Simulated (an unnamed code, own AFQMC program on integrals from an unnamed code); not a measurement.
# BGe (doublet): quantum Monte Carlo beside coupled cluster at distance Ge1–B2 = 3.139 Å, 6-31G, part 2 of 2

unnamed code, Gaussian basis, and an in-house AFQMC program on its integrals; all values are calculated; 6-31G, frozen cores. Earlier steps stand in the parts before.

### 14 Phaseless AFQMC, CISD trial on ROHF

It reads the integrals that the CCSD(T) run on this determinant wrote.

Command:

```console
$ afqmc ham --method phaseless --trial cisd --walkers 4000 --populations 20 --least-time 60 --time-step 0.005 --steps-per-block 50 --equilibration-blocks 40 --max-blocks 4000 --target-error 0.00032 --factor-cut 1e-05 --start spin_pure --seed 8406 --release-times 0.24,0.51,0.99,1.62,2.4 --release-step 0.03 --release-every 3 --taylor-order 6
```

What it wrote:

```text
orbitals 23  electrons 4 3  factors 149 of 376
reference energy -2099.48000527 Eh
CCSD correlation -0.11316608 Eh in 21 cycles, weight of the determinant in the CISD state 0.8046
energy of the start -2099.593179 Eh
 block  time / (1/Eh)  mean weight  energy / Eh
     1     0.250  1.0000  -2099.592091
     2     0.500  1.0000  -2099.591740
     3     0.750  1.0001  -2099.591707
     4     1.000  0.9999  -2099.591789
     5     1.250  1.0000  -2099.592123
     6     1.500  1.0000  -2099.592441
     7     1.750  1.0000  -2099.592745
     8     2.000  0.9999  -2099.593081
     9     2.250  0.9998  -2099.593378
    10     2.500  0.9999  -2099.593706
    11     2.750  0.9999  -2099.594014
    13     3.250  1.0000  -2099.594305
    15     3.750  1.0000  -2099.595275
    17     4.250  0.9998  -2099.595891
    19     4.750  1.0000  -2099.595396
    21     5.250  1.0000  -2099.595609
    23     5.750  1.0000  -2099.595820
    25     6.250  1.0000  -2099.595243
    27     6.750  1.0000  -2099.595327
    29     7.250  1.0000  -2099.596078
    31     7.750  1.0000  -2099.595867
    33     8.250  1.0001  -2099.596433
    35     8.750  1.0000  -2099.597001
    37     9.250  0.9999  -2099.596571
    39     9.750  0.9998  -2099.595829
    41    10.250  1.0000  -2099.595506
    43    10.750  0.9999  -2099.595743
    45    11.250  1.0000  -2099.596186
    47    11.750  1.0002  -2099.596295
    49    12.250  1.0000  -2099.595624
    51    12.750  0.9999  -2099.595795
    53    13.250  0.9999  -2099.596291
    55    13.750  1.0000  -2099.595779
    57    14.250  1.0000  -2099.596189
    59    14.750  1.0002  -2099.595915
    61    15.250  1.0000  -2099.595664
    63    15.750  0.9998  -2099.595572
    65    16.250  1.0001  -2099.595167
    67    16.750  1.0000  -2099.595132
    69    17.250  1.0000  -2099.595141
    71    17.750  1.0002  -2099.595891
    73    18.250  1.0000  -2099.595534
    75    18.750  1.0001  -2099.595592
    77    19.250  1.0001  -2099.596161
    79    19.750  0.9998  -2099.595624
    81    20.250  0.9999  -2099.594980
    83    20.750  1.0001  -2099.595174
    85    21.250  1.0001  -2099.595682
    87    21.750  0.9997  -2099.595589
    89    22.250  0.9999  -2099.595882
error from the spread of 20 populations
released: time / (1/Eh)  energy / Eh  error  mean overlap
  0.24  -2099.595831  0.000175  1.0001
  0.51  -2099.596053  0.000139  1.0014
  0.99  -2099.596280  0.000112  1.0016
  1.62  -2099.596734  0.000107  1.0001
  2.40  -2099.600379  0.003499  1.0006
energy -2099.595603 +/- 0.000171 Eh
```

Energy -57132.9069 ± 0.0047 eV. Caveats: constraint bias not in the error.

### 15 Phaseless AFQMC, single-determinant trial on ROHF (settings varied)

It reads the integrals that the CCSD(T) run on this determinant wrote.

Command:

```console
$ afqmc ham --method phaseless --trial hf --walkers 160 --populations 1 --least-time 40 --time-step 0.04 --steps-per-block 10 --equilibration-blocks 25 --max-blocks 50 --target-error 0.00128 --factor-cut 1e-05 --start determinant --seed 4239 --release-times 0.5,1,2 --release-step 0.1 --release-every 2 --taylor-order 4
```

What it wrote:

```text
orbitals 23  electrons 4 3  factors 149 of 376
reference energy -2099.48000527 Eh
CCSD correlation -0.11316608 Eh in 21 cycles, weight of the determinant in the CISD state 0.8046
energy of the start -2099.480005 Eh
 block  time / (1/Eh)  mean weight  energy / Eh
     1     0.400  1.0014  -2099.510552
     2     0.800  1.0028  -2099.529690
     3     1.200  1.0073  -2099.545562
     4     1.600  1.0068  -2099.550956
     5     2.000  1.0075  -2099.561328
     6     2.400  1.0082  -2099.569736
     7     2.800  1.0081  -2099.562982
     8     3.200  0.9997  -2099.565372
     9     3.600  1.0065  -2099.564110
    10     4.000  1.0046  -2099.587553
    11     4.400  1.0063  -2099.582210
    12     4.800  0.9984  -2099.574065
    13     5.200  1.0001  -2099.568391
    14     5.600  0.9982  -2099.563861
    15     6.000  1.0013  -2099.569407
    16     6.400  0.9991  -2099.586066
    17     6.800  1.0041  -2099.600753
    18     7.200  1.0107  -2099.609682
    19     7.600  0.9941  -2099.586872
    20     8.000  0.9947  -2099.579705
    21     8.400  0.9895  -2099.588631
    22     8.800  1.0002  -2099.568532
    23     9.200  0.9932  -2099.588765
    24     9.600  0.9893  -2099.584219
    25    10.000  0.9978  -2099.568681
    26    10.400  1.0018  -2099.573777
    27    10.800  1.0015  -2099.576089
    28    11.200  1.0025  -2099.584132
    29    11.600  1.0044  -2099.593278
    30    12.000  1.0020  -2099.592713
    31    12.400  0.9984  -2099.605715
    32    12.800  1.0137  -2099.642919
    33    13.200  1.0010  -2099.601135
    34    13.600  0.9996  -2099.600361
    35    14.000  1.0048  -2099.597850
    36    14.400  0.9979  -2099.590654
    37    14.800  0.9999  -2099.588617
    38    15.200  0.9904  -2099.570186
    39    15.600  0.9949  -2099.579572
    40    16.000  0.9927  -2099.594957
    41    16.400  1.0021  -2099.580375
    42    16.800  0.9993  -2099.569966
    43    17.200  1.0029  -2099.587079
    44    17.600  0.9922  -2099.555810
    45    18.000  0.9974  -2099.580166
    46    18.400  1.0026  -2099.578864
    47    18.800  1.0062  -2099.579593
    48    19.200  0.9947  -2099.582353
    49    19.600  0.9945  -2099.582514
    50    20.000  1.0052  -2099.601737
    51    20.400  1.0109  -2099.616403
    52    20.800  1.0014  -2099.597823
    53    21.200  1.0129  -2099.638371
    54    21.600  1.0000  -2099.623957
    55    22.000  0.9967  -2099.604489
    56    22.400  0.9962  -2099.593740
    57    22.800  1.0010  -2099.578994
    58    23.200  1.0040  -2099.583857
    59    23.600  1.0115  -2099.593071
    60    24.000  1.0048  -2099.589494
    61    24.400  1.0056  -2099.592292
    62    24.800  0.9883  -2099.590294
    63    25.200  0.9961  -2099.589859
    64    25.600  0.9981  -2099.589232
    65    26.000  1.0009  -2099.598758
    66    26.400  1.0059  -2099.587469
    67    26.800  0.9962  -2099.595987
    68    27.200  0.9926  -2099.587629
    69    27.600  0.9999  -2099.580212
    70    28.000  0.9975  -2099.586062
    71    28.400  0.9949  -2099.584544
    72    28.800  0.9986  -2099.583252
    73    29.200  0.9894  -2099.577016
    74    29.600  0.9926  -2099.569647
    75    30.000  0.9949  -2099.569843
blocks merged  error / Eh  count
     1  0.002271  50
     2  0.002832  25
     4  0.003707  12
released: time / (1/Eh)  energy / Eh  error  mean overlap
  0.50  -2099.591822  0.002990  0.9991
  1.00  -2099.595228  0.002517  0.9994
  2.00  -2099.595130  0.002273  1.0076
energy -2099.589905 +/- 0.002832 Eh
```

Energy -57132.7519 ± 0.0771 eV. The run doesn't count as converged. Caveats: constraint bias not in the error; error not settled; error above the target.

### 16 CCSD(T) on UHF

in.yaml

```yaml
crystal:
  periodic: [false, false, false]
  atoms:
    - {symbol: Ge, position_ang: [0.000000, 0.000000, 0.000000]}
    - {symbol: B, position_ang: [0.000000, 0.000000, 3.139000]}
basis:
  gaussian: {orbitals: 6-31G}
magnetization: {spin_polarized: true, initial_magnetization: 1}
correlation: {method: ccsd_t, electrons: outside_noble_gas, hamiltonian_folder: ham}
```

Command:

```console
$ dft run in.yaml --threads 1 --pin off --events-out ev --progress --plain --max-ram 16896MiB --backend cuda --devices 0, --max-vram 18GiB
```

What it wrote (excerpt; [...] marks lines left out):

```text
Functional definition: HF
  name "HF"
  cite "Fock, Z. Phys. 61, 126 (1930) doi:10.1007/BF01340294"
  parent pbe
[...]
376 factors; integrals over basis functions are off by at most 5.8e-4 eV
[...]
mean field -57130.84450793 eV, -2099.5198109893 hartree, gradient 2.5e-6 eV, S^2 1.761876; 44 other end points of the search recorded, 0 dependent functions left out
determinant -57130.84450793 eV, -2099.5198109893 hartree, with singles and doubles -57132.83102885 eV, -2099.5928142866 hartree
[...]
reference -57130.84450793 eV, -2099.5198109893 hartree; 4, 3 occupied and 19, 20 virtual orbitals, 376 factors
second order -1.16460779 eV of doubles, -0.00000000 eV of singles
cycle   1  -2.02178980 eV  change   -3.8e-6 eV  update   3.6e-6
perturbative correction -0.08126498 eV, -0.0029864329 hartree
WARN: the results are in doubt because among natural orbitals full CI differs from the method by +0.236 eV
Total energy: -57132.94756271 eV, -2099.5970968269 hartree
In doubt: among natural orbitals full CI differs from the method by +0.236 eV
```

It took 27 s on 1 × NVIDIA H100 80GB HBM3 with 1 thread of AMD EPYC 7R13 (Zen 3), shared host; peak host memory 1.6 GiB.

From the report: ⟨S²⟩ of the determinant 1.762 (pure doublet: 0.75); correlation -2.1031 eV; T1 0.050; largest double amplitude 0.15. The determinant is far from a pure spin state, so its energy mixes those of several spin states (harmless only where they are near-degenerate, as at dissociation). Mind the lines of doubt at the end of the log.

This run also writes the integrals to the folder ham.

### 17 CCSDT(Q) on UHF

Edit in.yaml of step 16 so:

```diff
@@ -8,2 +8,2 @@
 magnetization: {spin_polarized: true, initial_magnetization: 1}
-correlation: {method: ccsd_t, electrons: outside_noble_gas, hamiltonian_folder: ham}
+correlation: {method: ccsdt_q, electrons: outside_noble_gas}
```

Same command.

What it wrote (excerpt; [...] marks lines left out):

```text
Functional definition: HF
  name "HF"
  cite "Fock, Z. Phys. 61, 126 (1930) doi:10.1007/BF01340294"
  parent pbe
[...]
609 factors; integrals over basis functions are off by at most 1.6e-7 eV
[...]
mean field -57130.84458704 eV, -2099.5198138964 hartree, gradient 2.6e-6 eV, S^2 1.761875; 42 other end points of the search recorded, 0 dependent functions left out
determinant -57130.84458704 eV, -2099.5198138964 hartree, with singles and doubles -57132.83081497 eV, -2099.5928064264 hartree
[...]
second order -1.16464708 eV of doubles, -0.00000000 eV of singles
cycle   1  -1.58549480 eV  change   -4.2e-1 eV  update   7.8e-2
[...]
cycle  52  -2.35409643 eV  change   -6.1e-9 eV  update   1.9e-7
perturbative correction -0.11711417 eV, -0.0043038664 hartree
WARN: in the space of 8 natural orbitals, full CI finds another state of this spin 0.134 eV below this run's state, or below the method's energy where it doesn't find this run's state
WARN: the results are in doubt because among natural orbitals full CI differs from the method by +0.490 eV
Total energy: -57133.31579764 eV, -2099.6106292109 hartree
In doubt: among natural orbitals full CI differs from the method by +0.490 eV
```

Run time: 64 s. Hardware: 1 × NVIDIA H100 80GB HBM3 with 1 thread of AMD EPYC 7R13 (Zen 3), shared host; peak host memory 1.6 GiB.

From the report: ⟨S²⟩ of the determinant 1.762 (pure doublet: 0.75); correlation -2.4712 eV; T1 0.108; largest double amplitude 0.72. The determinant is far from a pure spin state, so its energy mixes those of several spin states (harmless only where they are near-degenerate, as at dissociation). The program marks this result as in doubt; its last lines say why.

### 18 CCSDTQ on UHF

Edit in.yaml of step 17 so:

```diff
@@ -8,2 +8,2 @@
 magnetization: {spin_polarized: true, initial_magnetization: 1}
-correlation: {method: ccsdt_q, electrons: outside_noble_gas}
+correlation: {method: ccsdtq, electrons: outside_noble_gas}
```

Same command.

What it wrote (excerpt; [...] marks lines left out):

```text
Functional definition: HF
  name "HF"
  cite "Fock, Z. Phys. 61, 126 (1930) doi:10.1007/BF01340294"
  parent pbe
[...]
609 factors; integrals over basis functions are off by at most 1.6e-7 eV
[...]
mean field -57130.84458704 eV, -2099.5198138964 hartree, gradient 2.6e-6 eV, S^2 1.761875; 42 other end points of the search recorded, 0 dependent functions left out
determinant -57130.84458704 eV, -2099.5198138964 hartree, with singles and doubles -57132.83081497 eV, -2099.5928064264 hartree
[...]
second order -1.16464708 eV of doubles, -0.00000000 eV of singles
cycle   1  -1.58549480 eV  change   -4.2e-1 eV  update   7.8e-2
[...]
the amplitudes ended above the screening CCSD energy; trying again from the screening CCSD amplitudes
[...]
cycle  37  -1.93280449 eV  change    2.6e-9 eV  update   7.6e-7
WARN: the amplitudes ended 0.089 eV above the screening CCSD of this reference; another start, from that CCSD's amplitudes, converged but did not end clearly lower
WARN: in the space of 8 natural orbitals, full CI finds another state of this spin 0.091 eV below this run's state, or below the method's energy where it doesn't find this run's state
Total energy: -57132.77739136 eV, -2099.5908431451 hartree
```

It took 2.3 min on 1 × NVIDIA H100 80GB HBM3 with 1 thread of AMD EPYC 7R13 (Zen 3), shared host; peak host memory 1.6 GiB.

From the report: ⟨S²⟩ of the determinant 1.762 (pure doublet: 0.75); correlation -1.9328 eV; T1 0.046; largest double amplitude 0.31. The determinant is far from a pure spin state, so its energy mixes those of several spin states (harmless only where they are near-degenerate, as at dissociation). 

### 19 Phaseless AFQMC, single-determinant trial on UHF (settings varied)

It reads the integrals that the CCSD(T) run on this determinant wrote.

Command:

```console
$ afqmc ham --method phaseless --trial hf --walkers 160 --populations 1 --least-time 40 --time-step 0.04 --steps-per-block 10 --equilibration-blocks 25 --max-blocks 50 --target-error 0.00128 --factor-cut 1e-05 --start determinant --seed 4239 --release-times 0.5,1,2 --release-step 0.1 --release-every 2 --taylor-order 4
```

What it wrote:

```text
orbitals 23  electrons 4 3  factors 149 of 376
reference energy -2099.51981099 Eh
CCSD correlation -0.07429935 Eh in 22 cycles, weight of the determinant in the CISD state 0.8016
energy of the start -2099.519811 Eh
 block  time / (1/Eh)  mean weight  energy / Eh
     1     0.400  1.0035  -2099.542422
     2     0.800  1.0007  -2099.557298
     3     1.200  1.0045  -2099.567627
     4     1.600  1.0014  -2099.570486
     5     2.000  1.0047  -2099.573680
     6     2.400  1.0067  -2099.580578
     7     2.800  1.0063  -2099.576192
     8     3.200  0.9973  -2099.576902
     9     3.600  1.0047  -2099.577344
    10     4.000  1.0037  -2099.583718
    11     4.400  1.0055  -2099.588204
    12     4.800  0.9978  -2099.595005
    13     5.200  1.0000  -2099.584496
    14     5.600  0.9979  -2099.589220
    15     6.000  1.0042  -2099.577849
    16     6.400  1.0000  -2099.582578
    17     6.800  1.0013  -2099.584742
    18     7.200  1.0030  -2099.583145
    19     7.600  0.9972  -2099.579642
    20     8.000  0.9976  -2099.583805
    21     8.400  0.9941  -2099.586146
    22     8.800  0.9979  -2099.581117
    23     9.200  0.9960  -2099.578847
    24     9.600  0.9995  -2099.593160
    25    10.000  0.9994  -2099.589025
    26    10.400  1.0004  -2099.584866
    27    10.800  1.0027  -2099.581372
    28    11.200  1.0017  -2099.587909
    29    11.600  1.0022  -2099.588098
    30    12.000  1.0038  -2099.583461
    31    12.400  0.9942  -2099.582973
    32    12.800  1.0104  -2099.591232
    33    13.200  0.9994  -2099.585719
    34    13.600  1.0012  -2099.586164
    35    14.000  1.0052  -2099.585503
    36    14.400  1.0015  -2099.593527
    37    14.800  0.9980  -2099.589874
    38    15.200  0.9946  -2099.591408
    39    15.600  0.9971  -2099.591497
    40    16.000  0.9928  -2099.601568
    41    16.400  0.9982  -2099.595057
    42    16.800  0.9975  -2099.582890
    43    17.200  0.9936  -2099.587177
    44    17.600  1.0027  -2099.589714
    45    18.000  1.0016  -2099.581818
    46    18.400  1.0083  -2099.583695
    47    18.800  1.0086  -2099.581203
    48    19.200  0.9979  -2099.589425
    49    19.600  0.9935  -2099.589017
    50    20.000  1.0030  -2099.588503
    51    20.400  1.0034  -2099.587994
    52    20.800  0.9991  -2099.589704
    53    21.200  0.9842  -2099.588022
    54    21.600  0.9835  -2099.589749
    55    22.000  1.0061  -2099.587906
    56    22.400  1.0018  -2099.590718
    57    22.800  1.0046  -2099.591373
    58    23.200  1.0067  -2099.594781
    59    23.600  0.9992  -2099.590115
    60    24.000  1.0126  -2099.581853
    61    24.400  0.9957  -2099.586131
    62    24.800  0.9895  -2099.587034
    63    25.200  0.9871  -2099.585589
    64    25.600  0.9983  -2099.585224
    65    26.000  0.9934  -2099.586996
    66    26.400  1.0026  -2099.596014
    67    26.800  1.0093  -2099.601620
    68    27.200  1.0096  -2099.608638
    69    27.600  0.9989  -2099.592889
    70    28.000  1.0032  -2099.591341
    71    28.400  0.9949  -2099.589960
    72    28.800  0.9984  -2099.584546
    73    29.200  1.0058  -2099.596317
    74    29.600  1.0026  -2099.590942
    75    30.000  1.0014  -2099.593354
blocks merged  error / Eh  count
     1  0.000768  50
     2  0.000963  25
     4  0.001015  12
released: time / (1/Eh)  energy / Eh  error  mean overlap
  0.50  -2099.592037  0.001459  0.9902
  1.00  -2099.592992  0.001255  0.9914
  2.00  -2099.595404  0.001694  0.9942
energy -2099.589254 +/- 0.000963 Eh
```

Energy -57132.7341 ± 0.0262 eV. The run doesn't count as converged. Caveats: constraint bias not in the error; error not settled; large difference.

### 20 AFQMC on the ladder

On the ROHF determinant, counted from full CI (exact for this spin and basis):

```csv
level,energy (eV),from full CI (meV),statistical error (meV)
HF,-57129.7613,+3200.1,
MP2,-57131.6846,+1276.8,
CCSD,-57132.8407,+120.7,
CCSD(T),-57132.9194,+42.1,
CCSDT(Q),-57132.9575,+4.0,
CCSDTQ,-57132.9610,+0.4,
full CI,-57132.9615,0.0,
"Phaseless AFQMC, CISD trial, step 0.005, 4000 walkers",-57132.9069,+54.6,4.7
```

The functionals' totals stand on their own zeros and serve differences with other points: PBE -57168.215 eV; r2SCAN -57176.693 eV; PBE0 -57169.718 eV; B3LYP -57179.324 eV; wB97M-V -57174.428 eV; B2PLYP -57165.543 eV.

### 21 Outcome

The summary covers parts 1 to 2.

```
                                        quantity            value
                    CCSD(T) on ROHF from full CI        +42.1 meV
Phaseless AFQMC, CISD trial on ROHF from full CI  +54.6 ± 4.7 meV
```

**Reading.** On ROHF the phaseless walk with the CISD trial lies +54.6 meV from full CI, 12 times its error bar: mostly the bias of the constraint. Error bars are statistical and leave out the constraint, the time step and what remains of the start.
